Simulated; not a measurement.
# Al2O3: an energy map of one atom

This session takes Al2O3 and sets out to map the energy of atom 1 (Al) over a plane.

Method: DFT r2SCAN, scalar-relativistic, plane waves, PAW.

## (1) The system as given

Symmetry: P-6m2, No. 187, hexagonal system. The conventional cell has a = 2.884 Å, b = 2.884 Å, c = 9.337 Å, α = 90.00°, β = 90.00°, γ = 120.00°. Al (site symmetry 3m) has 6 O at 1.80 to 2.18 Å as nearest neighbours. O (site symmetry 3m) has 3 Al at 1.80 Å as nearest neighbours. O (site symmetry -6m2) is surrounded by 6 Al at 2.18 Å.

Structure file:

```
CELL_PARAMETERS angstrom
2.88432 0.00000 0.00000
-1.44216 2.49790 0.00000
0.00000 0.00000 9.33675
ATOMIC_POSITIONS crystal
Al 0.00000 0.00000 0.14999
Al 0.00000 0.00000 0.85001
O 0.33333 0.66667 0.22232
O 0.66667 0.33333 0.00000
O 0.33333 0.66667 0.77768
```

It goes back to an entry of the Materials Project, which need not be the stable form.

No relaxation comes first: the listed cell is the starting point.

## (2) Setting up an energy map of one atom

Atom 1 (Al) is moved by p along (0.707, 0.707, 0.000) and q along (0.000, 0.000, 1.000) (Å), all else fixed; its images in the other cells move with it. Points alike by symmetry are run once.

## (3) Point p = -0.450, q = -0.450

File input.yaml:

```yaml
crystal:
  lattice:
    - [2.8843249483, 0.0, 0.0]
    - [-1.4421624742, 2.497898678, 0.0]
    - [0.0, 0.0, 9.33675446]
  atoms:
    - { symbol: Al, position: [-0.1740129116, -0.1273862925, 0.1017957107] }
    - { symbol: Al, position: [0.0, 0.0, 0.85000767] }
    - { symbol: O, position: [0.3333333333, 0.6666666667, 0.22231692] }
    - { symbol: O, position: [0.6666666667, 0.3333333333, 0.0] }
    - { symbol: O, position: [0.3333333333, 0.6666666667, 0.77768308] }
basis:
  ecutwfc: 500
kpoints:
  mp_grid: { grid: [12, 12, 4] }
hamiltonian:
  xc: r2scan
scf:
  occupations: { method: gaussian, width: 0.05 }
output:
  forces: true
  stress: true
  eigenvalues: true
  write_density: true
  write_potential: true
  elf: true
  volumetric_format: npy
```

On the command line:

```bash
$ dft run input.yaml --threads 1 --pin off --max-ram 2560MiB --backend cpu --events-out ev --progress --plain --runs-dir out
```

Log, cut to the lines that bear on the results:

```text
Warning: RAYON_NUM_THREADS=1 ignored (pool sized by the plan → 1); use --threads N
[...]
Pseudopotentials: kind: paw
Pseudopotential: Al, paw, valence charge 3, recommended cutoff 500 eV (meta_gga), Al.paw
Pseudopotential: O, paw, valence charge 6, recommended cutoff 500 eV (meta_gga), O.paw
Functional definition: r2SCAN
[...]
Crystal: 5 atoms, lattice volume = 67.269 Å³
Basis set: ecut = 500 eV, 1679 PW (Γ), exchange–correlation on 96×96×288 points (64 copies of the dense FFT grid, shifted against one another)
Bands: 17, of which v1, the nominal top of the filled ones, is band 12 counted from 1 (11 counted from 0)
Symmetry: 1 space group operations
Space group: P1 (ITA 1), of the structure as read, at distance tolerance 4.1e-5 Å
k-points: 292 of 576 (time reversal used)
[...]
SCF iter   1: F=—  HF=-2790.373851 eV  |F-HF|=—  |Δ(HF+E_count)|=         —  Δρ=2.53e-2  dr2=1.28e0  dr2_τ=3.45e-1  ethr=1.77e-3  ⟨swp⟩=8.4  Hψ=37426  notcnv=0
[...]
SCF iter  11: F=-2790.260328 eV  HF=-2790.260328 eV  |F-HF|=1.72e-8  |Δ(HF+E_count)|=   1.59e-7  Δρ=5.62e-6  dr2=2.35e-8  dr2_τ=1.49e-9  ethr=4.17e-10  ⟨swp⟩=19.5  Hψ=50963  notcnv=0
[...]
WARN: The output density's exchange-correlation potential varies sharply where the density is thin. Do not read a vacuum level from v_tot or v_xc, or from such a field of the output density. On a cell that repeats whose density bears no net charge and no dipole along the vacuum's axis use [...]
SCF converged after 11 iterations
Free energy (F): -2790.260328 eV
[...]
E sigma→0 (E₀):  -2790.260327 eV
Entropy (-TS):   -0.000002 eV (-0.000 meV/atom)
Fermi energy:    4.713477 eV
[...]
--- Forces (eV/Å), atoms counted from 1 ---
  atom   1  Al     2.41872156     3.26448805    11.92223511
  atom   2  Al     0.42738313     0.37940624    -3.84540279
  atom   3  O     -2.90229047    -1.38553793    -3.76386274
  atom   4  O     -0.00513300    -2.31032829    -5.37100628
  atom   5  O      0.06130105     0.05194827     1.05792894
[...]
--- Stress (GPa, compression-positive) ---
        3.974015       1.927793     -10.601429
        1.927802       6.605382      -0.982120
      -10.601456      -0.982114      14.897699
  P = ⅓ Tr σ = 8.4924 GPa (84.924 kbar)
--- Band table (eV; the first three rows and the last of 292) ---
  k-point 0: bands = ["-21.3012", "-18.9609", "-13.6801", "-5.9472", "-4.0123", "-2.8102", "-1.8918", "-1.8678", "-1.8280", "1.8547", "3.8557", "4.5981", "4.8181", "7.9162", "11.1468", "11.7273", "13.9639"]
[...]
```

Wall time 1.9 min (1 thread of Oxide Virtual Turin-like (Zen 5), shared host); peak memory 0.84 GiB.

Density in a lattice plane of the grid's cell (edges 2.88 and 9.34 Å, at 0.667 of the third edge), which holds O.

Ten even steps from ' ' (0.00 e/Å³) to '@' (6.07 e/Å³):
```
                
                
  ..::::..      
  ::%%@@==..    
  ::%%@@==      
    ....        
                
                
                
                
                
                
                
    ....        
  ::%%@@==      
  ::%%@@++..    
  ....::..      
                
                
            ....
```
Columns run along the first of these edges and rows up along the second, over one cell in 8 and 20 even steps from the bottom left corner. Atoms in the plane (fractional): O at (0.33, 0.22), O at (0.33, 0.78).

ELF in the same plane.

Ten even steps from '0' (0.00) to '9' (0.85):
```
51000378
12332133
48998610
89659831
79879821
48999610
14665200
01221000
00000000
00000000
00000000
01221000
14665200
48998500
79879820
79659931
68889601
13564000
41111367
61001589
```
Columns run along the first of these edges and rows up along the second, over one cell in 8 and 20 even steps from the bottom left corner. Atoms in the plane (fractional): O at (0.33, 0.22), O at (0.33, 0.78).

Both are smooth fields of the valence electrons: close to the nuclei they are not physical.

The highest ELF values outside the cores: 0.87 beside O, off the lines to its neighbours, 0.6 Å from O; 0.87 on the O–Al line, 0.7 Å from O; 0.85 in the shell around O, 0.6 Å from O.

## (4) Point p = -0.450, q = 0.000

input.yaml, as its differences from that of step 3:

```diff
@@ -6,3 +6,3 @@
   atoms:
-    - { symbol: Al, position: [-0.1740129116, -0.1273862925, 0.1017957107] }
+    - { symbol: Al, position: [-0.1740129116, -0.1273862925, 0.14999233] }
     - { symbol: Al, position: [0.0, 0.0, 0.85000767] }
@@ -23,5 +23 @@
   eigenvalues: true
-  write_density: true
-  write_potential: true
-  elf: true
-  volumetric_format: npy
```

On the command line:

```bash
$ dft run input.yaml --threads 1 --pin off --max-ram 2560MiB --backend cpu --events-out ev --progress --plain --runs-dir out
```

Log, cut to the lines that bear on the results:

```text
Warning: RAYON_NUM_THREADS=1 ignored (pool sized by the plan → 1); use --threads N
[...]
Pseudopotentials: kind: paw
Pseudopotential: Al, paw, valence charge 3, recommended cutoff 500 eV (meta_gga), Al.paw
Pseudopotential: O, paw, valence charge 6, recommended cutoff 500 eV (meta_gga), O.paw
Functional definition: r2SCAN
[...]
Crystal: 5 atoms, lattice volume = 67.269 Å³
Basis set: ecut = 500 eV, 1679 PW (Γ), exchange–correlation on 96×96×288 points (64 copies of the dense FFT grid, shifted against one another)
Bands: 17, of which v1, the nominal top of the filled ones, is band 12 counted from 1 (11 counted from 0)
Symmetry: 1 space group operations
Space group: P1 (ITA 1), of the structure as read, at distance tolerance 4.1e-5 Å
k-points: 292 of 576 (time reversal used)
[...]
SCF converged after 8 iterations
Free energy (F): -2791.314852 eV
[...]
E sigma→0 (E₀):  -2791.314852 eV
Fermi energy:    4.130002 eV
[...]
--- Forces (eV/Å), atoms counted from 1 ---
  atom   1  Al    15.49516180     7.33104342    -7.25322891
  atom   2  Al     0.14240694     0.11239842    -0.05336021
  atom   3  O    -15.76048976    -7.52482116     7.05821607
  atom   4  O      0.07801025     0.03706906    -0.17447607
  atom   5  O      0.04482263     0.04427002     0.42284908
[...]
--- Stress (GPa, compression-positive) ---
       30.501985      19.760697     -26.928928
       19.760651      -1.883099     -13.342048
      -26.928988     -13.342135       8.753176
  P = ⅓ Tr σ = 12.4574 GPa (124.574 kbar)
--- Band table (eV; the first three rows and the last of 292) ---
  k-point 0: bands = ["-18.2701", "-17.2287", "-16.1712", "-3.7070", "-0.7731", "-0.2992", "-0.1562", "0.0124", "0.3687", "0.8729", "0.9766", "1.0742", "6.9440", "9.7682", "9.9528", "11.3337"]
[...]
```

It took 74 s on 1 thread of Oxide Virtual Turin-like (Zen 5), shared host; peak memory 0.84 GiB.

## (5) p = -0.450, q = 0.450

input.yaml, as its differences from that of step 4:

```diff
@@ -6,3 +6,3 @@
   atoms:
-    - { symbol: Al, position: [-0.1740129116, -0.1273862925, 0.14999233] }
+    - { symbol: Al, position: [-0.1740129116, -0.1273862925, 0.1981889493] }
     - { symbol: Al, position: [0.0, 0.0, 0.85000767] }
```

On the command line:

```bash
$ dft run input.yaml --threads 1 --pin off --max-ram 2560MiB --backend cpu --events-out ev --progress --plain --runs-dir out
```

Log, cut to the lines that bear on the results:

```text
Warning: RAYON_NUM_THREADS=1 ignored (pool sized by the plan → 1); use --threads N
[...]
Pseudopotentials: kind: paw
Pseudopotential: Al, paw, valence charge 3, recommended cutoff 500 eV (meta_gga), Al.paw
Pseudopotential: O, paw, valence charge 6, recommended cutoff 500 eV (meta_gga), O.paw
Functional definition: r2SCAN
[...]
Crystal: 5 atoms, lattice volume = 67.269 Å³
Basis set: ecut = 500 eV, 1679 PW (Γ), exchange–correlation on 96×96×288 points (64 copies of the dense FFT grid, shifted against one another)
Bands: 17, of which v1, the nominal top of the filled ones, is band 12 counted from 1 (11 counted from 0)
Symmetry: 1 space group operations
Space group: P1 (ITA 1), of the structure as read, at distance tolerance 4.1e-5 Å
k-points: 292 of 576 (time reversal used)
[...]
SCF converged after 9 iterations
Free energy (F): -2785.516054 eV
[...]
E sigma→0 (E₀):  -2785.516054 eV
Fermi energy:    5.060977 eV
[...]
--- Forces (eV/Å), atoms counted from 1 ---
  atom   1  Al    39.88235786    18.58519343   -14.40482451
  atom   2  Al     0.06111643     0.03835975     2.69562224
  atom   3  O    -40.06984713   -18.96288496    11.35596000
  atom   4  O      0.09473261     0.30336321     1.03539184
  atom   5  O      0.03161401     0.03595831    -0.68216540
[...]
--- Stress (GPa, compression-positive) ---
      103.215849      49.047489     -22.684114
       49.047709      16.358131     -12.143583
      -22.684095     -12.143468     -14.814057
  P = ⅓ Tr σ = 34.9200 GPa (349.200 kbar)
--- Band table (eV; the first three rows and the last of 292) ---
  k-point 0: bands = ["-20.1460", "-15.4685", "-13.2606", "-4.0064", "-3.4918", "-2.9658", "-0.1940", "2.0516", "2.0544", "2.6192", "4.2919", "4.5003", "5.6186", "9.0772", "10.3159", "12.7807"]
[...]
```

Wall time 92 s (1 thread of Oxide Virtual Turin-like (Zen 5), shared host); peak memory 0.84 GiB.

## (6) Point p = 0.000, q = -0.450

input.yaml, as its differences from that of step 5:

```diff
@@ -6,3 +6,3 @@
   atoms:
-    - { symbol: Al, position: [-0.1740129116, -0.1273862925, 0.1981889493] }
+    - { symbol: Al, position: [0.0, 0.0, 0.1017957107] }
     - { symbol: Al, position: [0.0, 0.0, 0.85000767] }
```

On the command line:

```bash
$ dft run input.yaml --threads 1 --pin off --max-ram 2560MiB --backend cpu --events-out ev --progress --plain --runs-dir out
```

Log, cut to the lines that bear on the results:

```text
[...]
SCF converged after 11 iterations
Free energy (F): -2791.047008 eV
[...]
E sigma→0 (E₀):  -2791.047008 eV
Fermi energy:    4.518795 eV
[...]
--- Forces (eV/Å), atoms counted from 1 ---
  atom   1  Al     0.00000000    -0.00000000    13.12732860
  atom   2  Al    -0.00000000    -0.00000000    -4.31454129
  atom   3  O     -0.00000000     0.00000000    -6.23776720
  atom   4  O     -0.00000000    -0.00000000    -3.62488826
  atom   5  O      0.00000000     0.00000000     1.04986798
[...]
--- Stress (GPa, compression-positive) ---
       -3.817802       0.000000      -0.000000
       -0.000000      -3.817802      -0.000000
       -0.000000      -0.000000       7.054464
  P = ⅓ Tr σ = -0.1937 GPa (-1.937 kbar)
--- Band table (eV; the first three rows and the last of 69) ---
  k-point 0: bands = ["-21.1854", "-18.8624", "-13.5012", "-5.7577", "-3.3219", "-3.3219", "-1.7936", "-1.7893", "-1.7893", "2.0757", "4.3107", "4.3107", "4.7153", "8.0400", "11.2671", "12.2572"]
[...]
```

Wall time 29 s (1 thread of Oxide Virtual Turin-like (Zen 5), shared host); peak memory 0.58 GiB.

## (7) p = 0.000, q = 0.450

input.yaml, as its differences from that of step 6:

```diff
@@ -6,3 +6,3 @@
   atoms:
-    - { symbol: Al, position: [0.0, 0.0, 0.1017957107] }
+    - { symbol: Al, position: [0.0, 0.0, 0.1981889493] }
     - { symbol: Al, position: [0.0, 0.0, 0.85000767] }
```

On the command line:

```bash
$ dft run input.yaml --threads 1 --pin off --max-ram 2560MiB --backend cpu --events-out ev --progress --plain --runs-dir out
```

Log, cut to the lines that bear on the results:

```text
[...]
SCF converged after 9 iterations
Free energy (F): -2792.017851 eV
[...]
E sigma→0 (E₀):  -2792.017851 eV
Fermi energy:    5.116872 eV
[...]
--- Forces (eV/Å), atoms counted from 1 ---
  atom   1  Al    -0.00000000    -0.00000000    -7.41057507
  atom   2  Al     0.00000000    -0.00000000     2.65761637
  atom   3  O      0.00000000     0.00000000     4.49913538
  atom   4  O      0.00000000    -0.00000000     0.94696493
  atom   5  O      0.00000000     0.00000000    -0.69316045
[...]
--- Stress (GPa, compression-positive) ---
       12.124762       0.000000      -0.000000
        0.000000      12.124762      -0.000000
       -0.000000      -0.000000     -17.767456
  P = ⅓ Tr σ = 2.1607 GPa (21.607 kbar)
--- Band table (eV; the first three rows and the last of 69) ---
  k-point 0: bands = ["-20.2864", "-15.3592", "-13.1467", "-3.7428", "-3.5498", "-3.5498", "-0.0381", "2.1631", "2.1631", "2.7882", "4.4982", "4.4982", "5.7313", "9.4552", "10.4029", "12.8536"]
[...]
```

It took 20 s on 1 thread of Oxide Virtual Turin-like (Zen 5), shared host; peak memory 0.59 GiB.

[end of part 1 of 2]
